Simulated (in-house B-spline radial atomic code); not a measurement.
# Po¹⁶⁺: excited configurations

Wanted: excitation energies of Po¹⁶⁺ as differences of total energies (ΔSCF).

Program: in-house B-spline radial atomic code version 1. Level of theory: Dirac-Hartree-Fock, average of configuration, Fermi nucleus, basis-set limit. These are calculated values, not measurements, unless marked.

**1. The atom as given**

- element: polonium (Z = 84)
- charge: +16
- electrons: 68
- configuration: [Xe] 4f14
- Hamiltonian: Dirac-Coulomb
- nucleus: Fermi, rms radius 5.563 fm

Outer shells as boxes (Hund's rule):

[Xe] 4f14
```
[Xe] core
4f [↑↓][↑↓][↑↓][↑↓][↑↓][↑↓][↑↓]
```

Input settings:

```ini
Z = 84
electrons = 68.0
configuration = [Xe] 4f14
hamiltonian = dirac
method = hf
spin_polarised = False
nucleus = fermi
rms_radius = 5.5628
mass_number = 209
atomic_mass = 208.982430361
speed_of_light = 137.035999084
```

The reference is known from an earlier run: -22149.036557 hartree in all. Up to eight levels, counted from the top:

| orbital | occupation | energy (eV) | <r> (bohr) |
| --- | --- | --- | --- |
| 4p3/2 | 4 | -1064.34 | 0.4023 |
| 4d3/2 | 4 | -840.97 | 0.4050 |
| 4d5/2 | 6 | -814.23 | 0.4155 |
| 4f5/2 | 6 | -523.86 | 0.4163 |
| 4f7/2 | 8 | -517.58 | 0.4217 |
| 5s1/2 | 2 | -494.15 | 0.7749 |
| 5p1/2 | 2 | -437.63 | 0.8057 |
| 5p3/2 | 4 | -403.93 | 0.8654 |

**2. Run with [Kr] 4d9 4f14 5s2 5p6 8p1**

Input settings:

```ini
Z = 84
electrons = 68.0
configuration = [Kr] 4d9 4f14 5s2 5p6 8p1
hamiltonian = dirac
method = hf
spin_polarised = False
nucleus = fermi
rms_radius = 5.5628
mass_number = 209
atomic_mass = 208.982430361
speed_of_light = 137.035999084
```

**3. Configuration [Kr] 4d9 4f14 5s2 5p6 6f1**

Changes to the settings of step 2:

```diff
@@ -2,3 +2,3 @@
 electrons = 68.0
-configuration = [Kr] 4d9 4f14 5s2 5p6 8p1
+configuration = [Kr] 4d9 4f14 5s2 5p6 6f1
 hamiltonian = dirac
```

**4. Configuration [Xe] 4f13 5g1**

Changes to the settings of step 3:

```diff
@@ -2,3 +2,3 @@
 electrons = 68.0
-configuration = [Kr] 4d9 4f14 5s2 5p6 6f1
+configuration = [Xe] 4f13 5g1
 hamiltonian = dirac
```

**5. Configuration [Kr] 4d10 4f14 5s2 5p5 8p1**

Changes to the settings of step 4:

```diff
@@ -2,3 +2,3 @@
 electrons = 68.0
-configuration = [Xe] 4f13 5g1
+configuration = [Kr] 4d10 4f14 5s2 5p5 8p1
 hamiltonian = dirac
```

**6. [Kr] 4d10 4f14 5s2 5p5 6d1**

Changes to the settings of step 5:

```diff
@@ -2,3 +2,3 @@
 electrons = 68.0
-configuration = [Kr] 4d10 4f14 5s2 5p5 8p1
+configuration = [Kr] 4d10 4f14 5s2 5p5 6d1
 hamiltonian = dirac
```

Q: How far above the reference does each configuration lie (order and size, in eV)?

The runs gave:

| net move | configuration | energy above the reference (eV) | with Breit, QED, recoil (eV) | largest <r> (bohr) |
| --- | --- | --- | --- | --- |
| 5p → 6d | [Kr] 4d10 4f14 5s2 5p5 6d1 | 227.05 | 226.63 | 1.73 |
| 5p → 8p | [Kr] 4d10 4f14 5s2 5p5 8p1 | 312.81 | 312.40 | 3.42 |
| 4f → 5g | [Xe] 4f13 5g1 | 348.92 | 349.11 | 1.44 |
| 4d → 6f | [Kr] 4d9 4f14 5s2 5p6 6f1 | 669.82 | 669.22 | 2.00 |
| 4d → 8p | [Kr] 4d9 4f14 5s2 5p6 8p1 | 716.82 | 716.28 | 3.41 |

Quantum defects of the promoted electron, δ = n − ζ/√(−2ε) with ζ = 17 and ε its orbital energy in hartree:

| promotion | δ |
| --- | --- |
| 5p → 6d | 1.420 |
| 5p → 8p | 1.782 |
| 4d → 6f | 0.865 |
| 4d → 8p | 1.794 |

**Reading.** The lowest of them is 5p → 6d at 227.05 eV and the highest 4d → 8p at 716.82 eV. 2 of them lie more than 2 % above the ionisation threshold that Koopmans' theorem gives (403.93 eV), where such states can decay by emitting an electron. Of those tabulated, the defect is largest for 8p (1.79) and least for 6f (0.86). Two partly filled shells share a symmetry and can mix in the average, which may lower the energy, for: 5p → 8p. These are averages over configurations, without correlation, not spectroscopic levels.

Time and hardware: 6 timed runs behind this took 1.4 to 1.5 s of wall time each (median 1.5 s), on one thread (processor not recorded).
